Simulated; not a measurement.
**C4H12AlN: inputs that go wrong**

Aim: try 3 inputs for C4H12AlN as typed, read how each ends, and find what has to change.

The runs use an electronic-structure code, Gaussian basis; the settings change from run to run.

1 further run of the same task is left out (it didn't finish). Runs told in other sessions of the task aren't counted.

## Step 1: The molecule

An earlier PBE0-D4 in a triple-zeta def2 set relaxation fixed the geometry.

SMILES `C[CH2][Al]([NH2])[CH2]C`, 18 atoms, charge 0, spin multiplicity 1.

Atoms are counted from 1 here; the program's logs count them from 0.

Bond lengths: C1–C2 1.532 Å, C1–H7 1.094 Å, C1–H8 1.095 Å, C1–H9 1.093 Å, C2–Al3 1.965 Å, C2–H10 1.098 Å, C2–H11 1.096 Å, Al3–N4 1.776 Å, Al3–C5 1.965 Å, N4–H12 1.007 Å, N4–H13 1.007 Å, C5–C6 1.529 Å, C5–H14 1.099 Å, C5–H15 1.097 Å, C6–H16 1.095 Å, C6–H17 1.094 Å, C6–H18 1.094 Å. Angles: C2–C1–H7 111.8°, C2–C1–H8 112.2°, C2–C1–H9 111.8°, H7–C1–H8 106.9°, H7–C1–H9 106.9°, H8–C1–H9 107.0°, C1–C2–Al3 114.9°, C1–C2–H10 109.1°, C1–C2–H11 109.8°, Al3–C2–H10 108.4°, Al3–C2–H11 108.9°, H10–C2–H11 105.2°, C2–Al3–N4 118.2°, C2–Al3–C5 124.2°, N4–Al3–C5 117.5°, Al3–N4–H12 125.3°, Al3–N4–H13 124.9°, H12–N4–H13 109.9° and more.

## Step 2: Try 1

Input file in.yaml:

```yaml
crystal:
  periodic: [false, false, false]
  atoms:
    - {symbol: C, position_ang: [-2.023924, -1.006343, -0.404997]}
    - {symbol: C, position_ang: [-1.494781, -0.236704, 0.809887]}
    - {symbol: Al, position_ang: [0.070600, 0.897266, 0.455041]}
    - {symbol: N, position_ang: [-0.073829, 2.643183, 0.743883]}
    - {symbol: C, position_ang: [1.801367, 0.222743, -0.187169]}
    - {symbol: C, position_ang: [1.811539, -1.201813, -0.743004]}
    - {symbol: H, position_ang: [-2.345686, -0.331943, -1.204350]}
    - {symbol: H, position_ang: [-2.884433, -1.634655, -0.153892]}
    - {symbol: H, position_ang: [-1.261592, -1.664133, -0.831416]}
    - {symbol: H, position_ang: [-1.232322, -0.950796, 1.601779]}
    - {symbol: H, position_ang: [-2.293336, 0.383212, 1.234494]}
    - {symbol: H, position_ang: [0.656152, 3.320423, 0.592217]}
    - {symbol: H, position_ang: [-0.898548, 3.102145, 1.095544]}
    - {symbol: H, position_ang: [2.505328, 0.294094, 0.653668]}
    - {symbol: H, position_ang: [2.194828, 0.922253, -0.935279]}
    - {symbol: H, position_ang: [2.817723, -1.534120, -1.017562]}
    - {symbol: H, position_ang: [1.190504, -1.290412, -1.638863]}
    - {symbol: H, position_ang: [1.422611, -1.923103, -0.018181]}
basis:
  gaussian: {orbitals: "6-311G**", fitting: {mean_field: def2-universal-jkfit}, final_grid: {core_spheres: 8, valence_spheres: 7, degree: 23}}
magnetization: {spin_polarized: true, initial_magnetization: 2}
hamiltonian: {xc: {name: PBE0-DH}}
accuracy: high
output: {forces: true}
```

Started as:

```
dft run in.yaml --threads 4 --pin off --events-out ev --progress --plain --max-ram 11315MiB
```

Output:

```text
Error: <dir> can't be read: No such file or directory (os error 2)
```

Run time: 0.05 s. Hardware: 4 threads of Intel Xeon 6975P-C, shared host.

**Diagnosis.** The program refused the input before any cycle. Its message: «<dir> can't be read: No such file or directory (os error 2)» The program finds no basis under the name given. Fix: choose a basis that the program's library holds for every element. The input also asks for charge 0 and multiplicity 3, not those of the species named; set them back first.

## Step 3: Try 2

Input file in.yaml:

```yaml
crystal:
  periodic: [false, false, false]
  atoms:
    - {symbol: C, position_ang: [-2.023924, -1.006343, -0.404997]}
    - {symbol: C, position_ang: [-1.494781, -0.236704, 0.809887]}
    - {symbol: Al, position_ang: [0.070600, 0.897266, 0.455041]}
    - {symbol: N, position_ang: [-0.073829, 2.643183, 0.743883]}
    - {symbol: C, position_ang: [1.801367, 0.222743, -0.187169]}
    - {symbol: C, position_ang: [1.811539, -1.201813, -0.743004]}
    - {symbol: H, position_ang: [-2.345686, -0.331943, -1.204350]}
    - {symbol: H, position_ang: [-2.884433, -1.634655, -0.153892]}
    - {symbol: H, position_ang: [-1.261592, -1.664133, -0.831416]}
    - {symbol: H, position_ang: [-1.232322, -0.950796, 1.601779]}
    - {symbol: H, position_ang: [-2.293336, 0.383212, 1.234494]}
    - {symbol: H, position_ang: [0.656152, 3.320423, 0.592217]}
    - {symbol: H, position_ang: [-0.898548, 3.102145, 1.095544]}
    - {symbol: H, position_ang: [2.505328, 0.294094, 0.653668]}
    - {symbol: H, position_ang: [2.194828, 0.922253, -0.935279]}
    - {symbol: H, position_ang: [2.817723, -1.534120, -1.017562]}
    - {symbol: H, position_ang: [1.190504, -1.290412, -1.638863]}
    - {symbol: H, position_ang: [1.422611, -1.923103, -0.018181]}
basis:
  gaussian: {orbitals: def2-mTZVPP}
hamiltonian: {xc: {name: HF}}
correlation: {active_space: {window: {electrons: 6, orbitals: 2}}}
```

The command is unchanged.

Output:

```text
Functional definition: HF
  name "HF"
  cite "Fock, Z. Phys. 61, 126 (1930) doi:10.1007/BF01340294"
  parent pbe
  exchange = exact_x
  correlation = 0
1696 factors; integrals over basis functions are off by at most 1.2e-3 eV
mean field evaluation 1: about -12374.0385 eV, gradient 4.8e1 eV
mean field evaluation 2: about -12374.1442 eV, gradient 4.9e1 eV
mean field evaluation 4: about -12379.5129 eV, gradient 4.2e0 eV
mean field evaluation 8: about -12379.5804 eV, gradient 2.5e-1 eV
mean field -12379.58074433 eV, -454.9412011729 hartree, gradient 1.1e-6 eV, S^2 0.000000; 0 other end points of the search recorded, 0 dependent functions left out
reference -12379.58074433 eV, -454.9412011729 hartree; 28, 28 occupied and 154, 154 virtual orbitals, 1696 factors
Error: 6 electrons in 2 orbitals form no window around the highest filled level of the reference
```

Run time: 1.1 s. Hardware: 4 threads of Intel Xeon 6975P-C, shared host.

What is wrong: The run stopped with an error. The active space doesn't fit the electrons. To mend it, choose a window whose electrons and orbitals fit the reference.

## Step 4: Try 3

Input file in.yaml:

```yaml
crystal:
  periodic: [false, false, false]
  atoms:
    - {symbol: C, position_ang: [-1.214354, -0.704440, -0.242998]}
    - {symbol: C, position_ang: [-1.046347, -0.165693, 0.485932]}
    - {symbol: Al, position_ang: [0.042360, 0.538360, 0.273024]}
    - {symbol: N, position_ang: [-0.051681, 1.850228, 0.520718]}
    - {symbol: C, position_ang: [1.080820, 0.133646, -0.131019]}
    - {symbol: C, position_ang: [1.268077, -0.721088, -0.445802]}
    - {symbol: H, position_ang: [-1.407412, -0.199166, -0.722610]}
    - {symbol: H, position_ang: [-1.730660, -0.980793, -0.092335]}
    - {symbol: H, position_ang: [-0.883115, -0.998480, -0.581991]}
    - {symbol: H, position_ang: [-0.739393, -0.570477, 1.121245]}
    - {symbol: H, position_ang: [-1.605335, 0.268248, 0.864146]}
    - {symbol: H, position_ang: [0.393691, 2.324296, 0.355330]}
    - {symbol: H, position_ang: [-0.539129, 1.861287, 0.657327]}
    - {symbol: H, position_ang: [1.503197, 0.176457, 0.392201]}
    - {symbol: H, position_ang: [1.316897, 0.553352, -0.654696]}
    - {symbol: H, position_ang: [1.972406, -1.073884, -0.610537]}
    - {symbol: H, position_ang: [0.833353, -0.903289, -0.983318]}
    - {symbol: H, position_ang: [0.853566, -1.153862, -0.010909]}
basis:
  gaussian: {orbitals: STO-3G, fitting: {mean_field: cc-pVTZ-jkfit}, final_grid: {core_spheres: 5, valence_spheres: 4, degree: 11}, nuclear_model: gaussian}
hamiltonian: {xc: {name: LC-wPBE}}
```

Launched as before.

Output (excerpt; [...] marks lines left out):

```text
Functional definition: LC-wPBE
  name "LC-wPBE"
  cite "Vydrov & Scuseria, J. Chem. Phys. 125, 234109 (2006) doi:10.1063/1.2409292"
  cite "Heyd & Scuseria, J. Chem. Phys. 120, 7274 (2004) doi:10.1063/1.1668634"
  cite "Ernzerhof & Perdew, J. Chem. Phys. 109, 3313 (1998) doi:10.1063/1.476928"
  cite "Perdew, Burke & Ernzerhof, Phys. Rev. Lett. 77, 3865 (1996) doi:10.1103/PhysRevLett.77.3865"
  parent pbe
[...]
876 factors; integrals over basis functions are off by at most 7.0e-4 eV
876 factors; integrals over basis functions are off by at most 3.5e-7 eV
[...]
mean field -12090.42342506 eV, -444.3148656876 hartree, gradient 2.6e-5 eV, S^2 0.000000; 0 other end points of the search recorded, 0 dependent functions left out
reference -12090.42342507 eV, -444.3148656878 hartree; 28, 28 occupied and 18, 18 virtual orbitals, 876 factors
Total energy: -12090.42342507 eV, -444.3148656878 hartree
```

Wall time 0.25 s (4 threads of Intel Xeon 6975P-C, shared host).

**Diagnosis.** It ended without an error, which proves nothing about the input. The geometry is squeezed well below its size. The shortest distance is 0.51 Å (N4–H13), against 1.01 Å in the relaxed molecule. Its energy is no property of the relaxed molecule. Cure: use the relaxed coordinates.

## Step 5: Summary

| try | level | ended | cause | time |
| --- | --- | --- | --- | --- |
| 1 | PBE0-DH/6-311G** | refused | the program finds no basis under the name given | 0.05 s |
| 2 | HF/def2-mTZVPP | stopped by an error | the active space doesn't fit the electrons | 1.1 s |
| 3 | LC-wPBE/STO-3G | converged | the geometry is squeezed well below its size | 0.25 s |

**Reading.** 1 refused, 1 stopped by an error, 1 converged. A refusal costs next to no computing time. The dangerous case is the input that converges on a wrong geometry, charge, spin, basis or grid: often only a look at the input shows it.
